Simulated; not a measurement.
# SrMg under changes of volume

One of the cells (39.731 Å³/atom); the others are scaled copies at fixed shape and fractional positions:

```
CELL_PARAMETERS angstrom
4.05167 0.00000 0.00000
-2.02584 3.50885 0.00000
0.00000 0.00000 5.58938
ATOMIC_POSITIONS crystal
Sr 0.00000 0.00000 0.00000
Mg 0.66667 0.33333 0.50000
```

The cell comes from a database or a generator and needn't be the stable form of this composition.

```yaml
Program: an electronic-structure code
Functional: PBE
Potentials_or_basis: built-in PAW
Cutoff: "420 eV (not typed: the program's choice for these potentials)"
k_mesh: 8 × 8 × 5
Occupations: fermi-dirac, width 0.05 eV
Spin: no spin polarisation
```

```tsv
volume (Å³/atom)	energy over the lowest point (meV/atom)	pressure (GPa)
37.347	9.32	1.2
38.142	4.25	0.8
38.937	1.20	0.4
39.731	0.00	0.1
40.526	?	?
41.321	2.50	-0.5
42.115	5.91	-0.8
```

What does the run at 40.526 Å³/atom give?

Energy over the lowest point 0.48 meV/atom; pressure -0.3 GPa.

Worked out: A Birch-Murnaghan fit of order 3 (a polynomial in V^(-2/3)) to the other rows has its minimum at 39.89 Å³/atom with B0 = V·E''(V) = 16.7 GPa and B' = 3.6 at fixed shape and positions, which overstates the stiffness. It gives 0.48 meV/atom at 40.526 Å³/atom, against the run's 0.48, and -dE/dV = -0.3 GPa, against -0.3.

Energies are extrapolated to zero smearing.

Time and hardware: 7 timed runs behind this (PBE single point; inputs of 2 atoms) took 2.6 to 3.8 s of wall time each (median 3 s), on 2 threads of Intel Xeon at 2.5 GHz (Skylake/Cascade Lake). Launch command: `dft run input.yaml --threads 2 --pin off --max-ram 5120MiB --backend cpu --events-out ev --progress --plain --runs-dir out`. The hosts were shared, and the program was a development build.
